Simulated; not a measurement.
**W2N3: sliding across a plane**

This session takes W2N3 and sets out to slide the crystal rigidly across a (0 0 1) plane.

Method: DFT PBEsol, scalar-relativistic, plane waves, PAW.

1 further run of the same task is left out (set aside as unsound or not needed).

## (1) The structure to begin with

The structure is hexagonal, space group P6_3/mmc (No. 194). The conventional cell has a = 2.885 Å, b = 2.885 Å, c = 15.894 Å, α = 90.00°, β = 90.00°, γ = 120.00°. Around W (site symmetry 3m) lie 6 N at 2.00 to 2.21 Å. N (site symmetry 3m) is surrounded by 3 W at 2.00 Å. Around N (site symmetry -6m2) lie 6 W at 2.21 Å.

Structure file:

```
W N
1.0
    -2.88466    0.00000    0.00000
    -1.44233   -2.49819    0.00000
     0.00000    0.00000   15.89440
W N
4 6
Direct
  0.66667 0.66667 0.15871
  0.33333 0.33333 0.84129
  0.33333 0.33333 0.65871
  0.66667 0.66667 0.34129
  0.66667 0.66667 0.91118
  0.33333 0.33333 0.08882
  0.33333 0.33333 0.41118
  0.66667 0.66667 0.58882
  0.66667 0.66667 0.75000
  0.33333 0.33333 0.25000
```

It goes back to an entry of the Materials Project, which need not be the stable form.

It is the result of an earlier relaxation at this level (volume 11.45 Å³/atom; gap on the mesh: none (metal)).

## (2) The reference cell

The reference gives a free energy of -43299.6064 eV, pressure 0.00 GPa, largest force 0.010 eV/Å and gap on the mesh none (metal). It was computed beforehand with the settings of the runs below.

## (3) Setting up sliding across a plane

The cut lies on the cell's a–b face, a (0 0 1) plane of area 7.21 Å², between layers 2.82 Å apart (N below, N above); the cell is 15.9 Å thick. Vector c is tilted by f times 1·a + 1·b (length 4.996 Å) with the atoms' Cartesian places fixed: one unrelaxed fault per cell.

## (4) Point f = 0.167

input.yaml reads:

```yaml
crystal:
  lattice:
    - [-2.8846614871, 0.0, 0.0]
    - [-1.4423307436, -2.4981901292, 0.0]
    - [-0.7213096049, -0.4164482945, 15.8943952211]
  atoms:
    - { symbol: W, position: [0.5568597348, 0.5568597348, 0.6587098493] }
    - { symbol: W, position: [0.2764402652, 0.2764402652, 0.3412901507] }
    - { symbol: W, position: [0.3068764015, 0.3068764015, 0.1587098493] }
    - { symbol: W, position: [0.5264235985, 0.5264235985, 0.8412901507] }
    - { symbol: "N", position: [0.598122706, 0.598122706, 0.4111815275] }
    - { symbol: "N", position: [0.235177294, 0.235177294, 0.5888184725] }
    - { symbol: "N", position: [0.1814393727, 0.1814393727, 0.9111815275] }
    - { symbol: "N", position: [0.6518606273, 0.6518606273, 0.0888184725] }
    - { symbol: "N", position: [0.6249916667, 0.6249916667, 0.25] }
    - { symbol: "N", position: [0.2083083333, 0.2083083333, 0.75] }
basis:
  ecutwfc: 420
kpoints:
  mp_grid: { grid: [15, 15, 3] }
hamiltonian:
  xc: pbesol
scf:
  occupations: { method: gaussian, width: 0.15 }
output:
  forces: true
  stress: true
  eigenvalues: true
```

Started as:

```sh
$ dft run input.yaml --threads 2 --pin off --max-ram 5120MiB --backend cpu --events-out ev --progress --plain --runs-dir out
```

Standard output, cut to the lines that bear on the results:

```text
Warning: RAYON_NUM_THREADS=2 ignored (pool sized by the plan → 2); use --threads N
[...]
Pseudopotentials: kind: paw
Pseudopotential: W, paw, valence charge 14, recommended cutoff 420 eV (normal), W.paw
Pseudopotential: N, paw, valence charge 5, recommended cutoff 420 eV (normal), N.paw
Functional definition: PBEsol
[...]
Crystal: 10 atoms, lattice volume = 114.542 Å³
Basis set: ecut = 420 eV, 2225 PW (Γ), exchange–correlation on 40×40×216 points (8 copies of the dense FFT grid, shifted against one another)
Bands: 53, of which v1, the nominal top of the filled ones, is band 43 counted from 1 (42 counted from 0)
Symmetry: 4 space group operations
Space group: C2/m (ITA 12), of the structure as read, at distance tolerance 4.9e-5 Å
[...]
Entropy (-TS):   -0.045410 eV (-4.541 meV/atom)
Fermi energy:    15.028185 eV
[...]
--- Forces (eV/Å), atoms counted from 1 ---
  atom   1  W      0.00122880     0.00070945    -0.01591581
  atom   2  W     -0.00122880    -0.00070945     0.01591581
  atom   3  W     -0.01013880    -0.00585364     0.01868855
  atom   4  W      0.01013880     0.00585364    -0.01868855
  atom   5  N      0.00161955     0.00093505    -0.00292284
  atom   6  N     -0.00161955    -0.00093505     0.00292284
  atom   7  N      0.00268056     0.00154762     0.03805156
  atom   8  N     -0.00268056    -0.00154762    -0.03805156
[...]
--- Stress (GPa, compression-positive) ---
       -0.067860      -0.032655      -0.118153
       -0.032655      -0.030153      -0.068216
       -0.118153      -0.068216      -0.031626
  P = ⅓ Tr σ = -0.0432 GPa (-0.432 kbar)
--- Band table (eV; the first three rows and the last of 184) ---
[...]
```

Run time: 37 s. Hardware: 2 threads of Intel Xeon Platinum 8488C (Sapphire Rapids), shared host; peak memory 0.95 GiB.

## (5) Variant: chi_scale 0.1

Edit input.yaml of step 4 so:

```diff
@@ -24,5 +24,6 @@
   occupations: { method: gaussian, width: 0.15 }
+  initial_density: { chi_scale: 0.1 }
 output:
   forces: true
+  eigenvalues: true
   stress: true
-  eigenvalues: true
```

Started as:

```sh
$ dft run input.yaml --threads 2 --pin off --max-ram 5120MiB --backend cpu --events-out ev --progress --plain --runs-dir out
```

Standard output, cut to the lines that bear on the results:

```text
Warning: RAYON_NUM_THREADS=2 ignored (pool sized by the plan → 2); use --threads N
[...]
[... 4 set-up lines as earlier in the session ...]
[...]
Crystal: 10 atoms, lattice volume = 114.542 Å³
[...]
  atom   5  N      0.00161841     0.00093439    -0.00290361
  atom   6  N     -0.00161841    -0.00093439     0.00290361
  atom   7  N      0.00268136     0.00154808     0.03807582
  atom   8  N     -0.00268136    -0.00154808    -0.03807582
[...]
--- Stress (GPa, compression-positive) ---
       -0.067704      -0.032651      -0.118158
       -0.032651      -0.030001      -0.068219
       -0.118158      -0.068219      -0.031782
  P = ⅓ Tr σ = -0.0432 GPa (-0.432 kbar)
--- Band table (eV; the first three rows and the last of 184) ---
[...]
```

Run time: 31 s. Hardware: 2 threads of Intel Xeon Platinum 8488C (Sapphire Rapids), shared host; peak memory 0.94 GiB.

| run | ending | energy change | pressure (GPa) | gap (eV) | force (eV/Å) | cycles | time |
| --- | --- | --- | --- | --- | --- | --- | --- |
| step 4 | converged | 0 | 0.0 | 0.00 | 0.04 | 7 | 37 s |
| variant | converged | 0.0 meV/atom | 0.0 | 0.00 | 0.04 | 9 | 31 s |

The changed start doesn't alter the result here (within 0.5 meV/atom). Cost: 9 SCF cycles against 7.

## (6) At f = 0.333

input.yaml reads:

```yaml
crystal:
  lattice:
    - [-2.8846614871, 0.0, 0.0]
    - [-1.4423307436, -2.4981901292, 0.0]
    - [-1.4421865105, -0.83264677, 15.8943952211]
  atoms:
    - { symbol: W, position: [0.4471186739, 0.4471186739, 0.6587098493] }
    - { symbol: W, position: [0.2195813261, 0.2195813261, 0.3412901507] }
    - { symbol: W, position: [0.2804353406, 0.2804353406, 0.1587098493] }
    - { symbol: W, position: [0.3862646594, 0.3862646594, 0.8412901507] }
    - { symbol: "N", position: [0.5296198636, 0.5296198636, 0.4111815275] }
    - { symbol: "N", position: [0.1370801364, 0.1370801364, 0.5888184725] }
    - { symbol: "N", position: [0.0296365302, 0.0296365302, 0.9111815275] }
    - { symbol: "N", position: [0.6370634698, 0.6370634698, 0.0888184725] }
    - { symbol: "N", position: [0.5833416667, 0.5833416667, 0.25] }
    - { symbol: "N", position: [0.0833583333, 0.0833583333, 0.75] }
basis:
  ecutwfc: 420
kpoints:
  mp_grid: { grid: [15, 15, 3] }
hamiltonian:
  xc: pbesol
scf:
  occupations: { method: gaussian, width: 0.15 }
output:
  forces: true
  stress: true
  eigenvalues: true
```

Started as:

```sh
$ dft run input.yaml --threads 2 --pin off --max-ram 5120MiB --backend cpu --events-out ev --progress --plain --runs-dir out
```

Standard output, cut to the lines that bear on the results:

```text
[...]
SCF converged after 7 iterations
Free energy (F): -43299.625626 eV
[...]
E sigma→0 (E₀):  -43299.603090 eV
Entropy (-TS):   -0.045072 eV (-4.507 meV/atom)
Fermi energy:    15.026883 eV
[...]
--- Forces (eV/Å), atoms counted from 1 ---
  atom   1  W     -0.00008724    -0.00005037    -0.01776685
  atom   2  W      0.00008724     0.00005037     0.01776685
  atom   3  W      0.00013304     0.00007681     0.02395221
[...]
  atom   5  N     -0.00007061    -0.00004077    -0.00325315
  atom   6  N      0.00007061     0.00004077     0.00325315
  atom   7  N      0.00014549     0.00008400     0.07233518
  atom   8  N     -0.00014549    -0.00008400    -0.07233518
[...]
--- Stress (GPa, compression-positive) ---
       -0.066942      -0.000151      -0.000057
       -0.000151      -0.066768      -0.000033
       -0.000057      -0.000033      -0.173389
  P = ⅓ Tr σ = -0.1024 GPa (-1.024 kbar)
--- Band table (eV; the first three rows and the last of 184) ---
[...]
```

It took 30 s on 2 threads of Intel Xeon Platinum 8488C (Sapphire Rapids), shared host; peak memory 0.95 GiB.

## (7) f = 0.500

input.yaml reads:

```yaml
crystal:
  lattice:
    - [-2.8846614871, 0.0, 0.0]
    - [-1.4423307436, -2.4981901292, 0.0]
    - [-2.1634961154, -1.2490950646, 15.8943952211]
  atoms:
    - { symbol: W, position: [0.337311742, 0.337311742, 0.6587098493] }
    - { symbol: W, position: [0.162688258, 0.162688258, 0.3412901507] }
    - { symbol: W, position: [0.2539784087, 0.2539784087, 0.1587098493] }
    - { symbol: W, position: [0.2460215913, 0.2460215913, 0.8412901507] }
    - { symbol: "N", position: [0.4610759029, 0.4610759029, 0.4111815275] }
    - { symbol: "N", position: [0.0389240971, 0.0389240971, 0.5888184725] }
    - { symbol: "N", position: [-0.1222574304, -0.1222574304, 0.9111815275] }
    - { symbol: "N", position: [0.6222574304, 0.6222574304, 0.0888184725] }
    - { symbol: "N", position: [0.5416666667, 0.5416666667, 0.25] }
    - { symbol: "N", position: [-0.0416666667, -0.0416666667, 0.75] }
basis:
  ecutwfc: 420
kpoints:
  mp_grid: { grid: [15, 15, 3] }
hamiltonian:
  xc: pbesol
scf:
  occupations: { method: gaussian, width: 0.15 }
output:
  forces: true
  stress: true
  eigenvalues: true
```

Started as:

```sh
$ dft run input.yaml --threads 2 --pin off --max-ram 5120MiB --backend cpu --events-out ev --progress --plain --runs-dir out
```

Standard output, cut to the lines that bear on the results:

```text
[...]
SCF converged after 7 iterations
Free energy (F): -43299.615992 eV
[...]
E sigma→0 (E₀):  -43299.592857 eV
Entropy (-TS):   -0.046270 eV (-4.627 meV/atom)
Fermi energy:    15.035114 eV
[...]
--- Forces (eV/Å), atoms counted from 1 ---
  atom   1  W     -0.01004221    -0.00579787    -0.02282265
  atom   2  W      0.01004221     0.00579787     0.02282265
  atom   3  W     -0.03013216    -0.01739681     0.05983508
[...]
  atom   5  N     -0.00865961    -0.00499963    -0.00033115
  atom   6  N      0.00865961     0.00499963     0.00033115
  atom   7  N     -0.04491976    -0.02593444     0.07618930
  atom   8  N      0.04491976     0.02593444    -0.07618930
[...]
--- Stress (GPa, compression-positive) ---
       -0.115226      -0.053166      -0.083870
       -0.053166      -0.053835      -0.048422
       -0.083870      -0.048422       0.050654
  P = ⅓ Tr σ = -0.0395 GPa (-0.395 kbar)
--- Band table (eV; the first three rows and the last of 184) ---
[...]
```

It took 32 s on 2 threads of Intel Xeon Platinum 8488C (Sapphire Rapids), shared host; peak memory 0.96 GiB.

## (8) f = 0.667

input.yaml reads:

```yaml
crystal:
  lattice:
    - [-2.8846614871, 0.0, 0.0]
    - [-1.4423307436, -2.4981901292, 0.0]
    - [-2.8848057202, -1.6655433591, 15.8943952211]
  atoms:
    - { symbol: W, position: [0.2275048101, 0.2275048101, 0.6587098493] }
    - { symbol: W, position: [0.1057951899, 0.1057951899, 0.3412901507] }
    - { symbol: W, position: [0.2275214768, 0.2275214768, 0.1587098493] }
    - { symbol: W, position: [0.1057785232, 0.1057785232, 0.8412901507] }
    - { symbol: "N", position: [0.3925319423, 0.3925319423, 0.4111815275] }
    - { symbol: "N", position: [-0.0592319423, -0.0592319423, 0.5888184725] }
    - { symbol: "N", position: [-0.2741513911, -0.2741513911, 0.9111815275] }
    - { symbol: "N", position: [0.6074513911, 0.6074513911, 0.0888184725] }
    - { symbol: "N", position: [0.4999916667, 0.4999916667, 0.25] }
    - { symbol: "N", position: [-0.1666916667, -0.1666916667, 0.75] }
basis:
  ecutwfc: 420
kpoints:
  mp_grid: { grid: [15, 15, 3] }
hamiltonian:
  xc: pbesol
scf:
  occupations: { method: gaussian, width: 0.15 }
output:
  forces: true
  stress: true
  eigenvalues: true
```

Started as:

```sh
$ dft run input.yaml --threads 2 --pin off --max-ram 5120MiB --backend cpu --events-out ev --progress --plain --runs-dir out
```

Standard output, cut to the lines that bear on the results:

```text
[...]
SCF converged after 7 iterations
Free energy (F): -43299.611359 eV
[...]
E sigma→0 (E₀):  -43299.587655 eV
Entropy (-TS):   -0.047408 eV (-4.741 meV/atom)
Fermi energy:    15.046355 eV
[...]
--- Forces (eV/Å), atoms counted from 1 ---
  atom   1  W      0.00011722     0.00006767    -0.03028982
  atom   2  W     -0.00011722    -0.00006767     0.03028982
  atom   3  W     -0.00001134    -0.00000655     0.11710899
[...]
  atom   5  N      0.00016283     0.00009401     0.00356199
  atom   6  N     -0.00016283    -0.00009401    -0.00356199
  atom   7  N      0.00001235     0.00000713     0.11457038
  atom   8  N     -0.00001235    -0.00000713    -0.11457038
[...]
--- Stress (GPa, compression-positive) ---
       -0.105034       0.000106       0.000016
        0.000106      -0.105156       0.000009
        0.000016       0.000009       0.244984
  P = ⅓ Tr σ = 0.0116 GPa (0.116 kbar)
--- Band table (eV; the first three rows and the last of 184) ---
[...]
```

It took 32 s on 2 threads of Intel Xeon Platinum 8488C (Sapphire Rapids), shared host; peak memory 0.96 GiB.

## (9) Changing settings: xc_grid 2, n_extra_bands 16

Edit input.yaml of step 8 so:

```diff
@@ -18,2 +18,3 @@
   ecutwfc: 420
+  xc_grid: 2
 kpoints:
@@ -24,5 +25,6 @@
   occupations: { method: gaussian, width: 0.15 }
+  n_extra_bands: 16
 output:
   forces: true
+  eigenvalues: true
   stress: true
-  eigenvalues: true
```

Started as:

```sh
$ dft run input.yaml --threads 2 --pin off --max-ram 5120MiB --backend cpu --events-out ev --progress --plain --runs-dir out
```

Standard output, cut to the lines that bear on the results:

```text
Warning: RAYON_NUM_THREADS=2 ignored (pool sized by the plan → 2); use --threads N
scf.n_extra_bands = 16 over 43 filled bands (N_el = 86.0): the run solves 59 bands
[...]
[... 4 set-up lines as earlier in the session ...]
[...]
Crystal: 10 atoms, lattice volume = 114.542 Å³
[...]
  atom   5  N      0.00016220     0.00009365     0.00356778
  atom   6  N     -0.00016220    -0.00009365    -0.00356778
  atom   7  N      0.00001234     0.00000712     0.11457876
  atom   8  N     -0.00001234    -0.00000712    -0.11457876
[...]
--- Stress (GPa, compression-positive) ---
       -0.104978       0.000108       0.000015
        0.000108      -0.105103       0.000009
        0.000015       0.000009       0.244988
  P = ⅓ Tr σ = 0.0116 GPa (0.116 kbar)
--- Band table (eV; the first three rows and the last of 184) ---
[...]
```

Wall time 30 s (2 threads of Intel Xeon Platinum 8488C (Sapphire Rapids), shared host); peak memory 1 GiB.

| run | ending | energy change | pressure (GPa) | gap (eV) | force (eV/Å) | cycles | time |
| --- | --- | --- | --- | --- | --- | --- | --- |
| step 8 | converged | 0 | 0.0 | 0.00 | 0.12 | 7 | 32 s |
| variant | converged | 0.0 meV/atom | 0.0 | 0.00 | 0.12 | 7 | 30 s |

Energy and cycle count are those of the reference, so the change (band count) left the result and the number of cycles as they were.

(Part 1 of 3 ends here.)
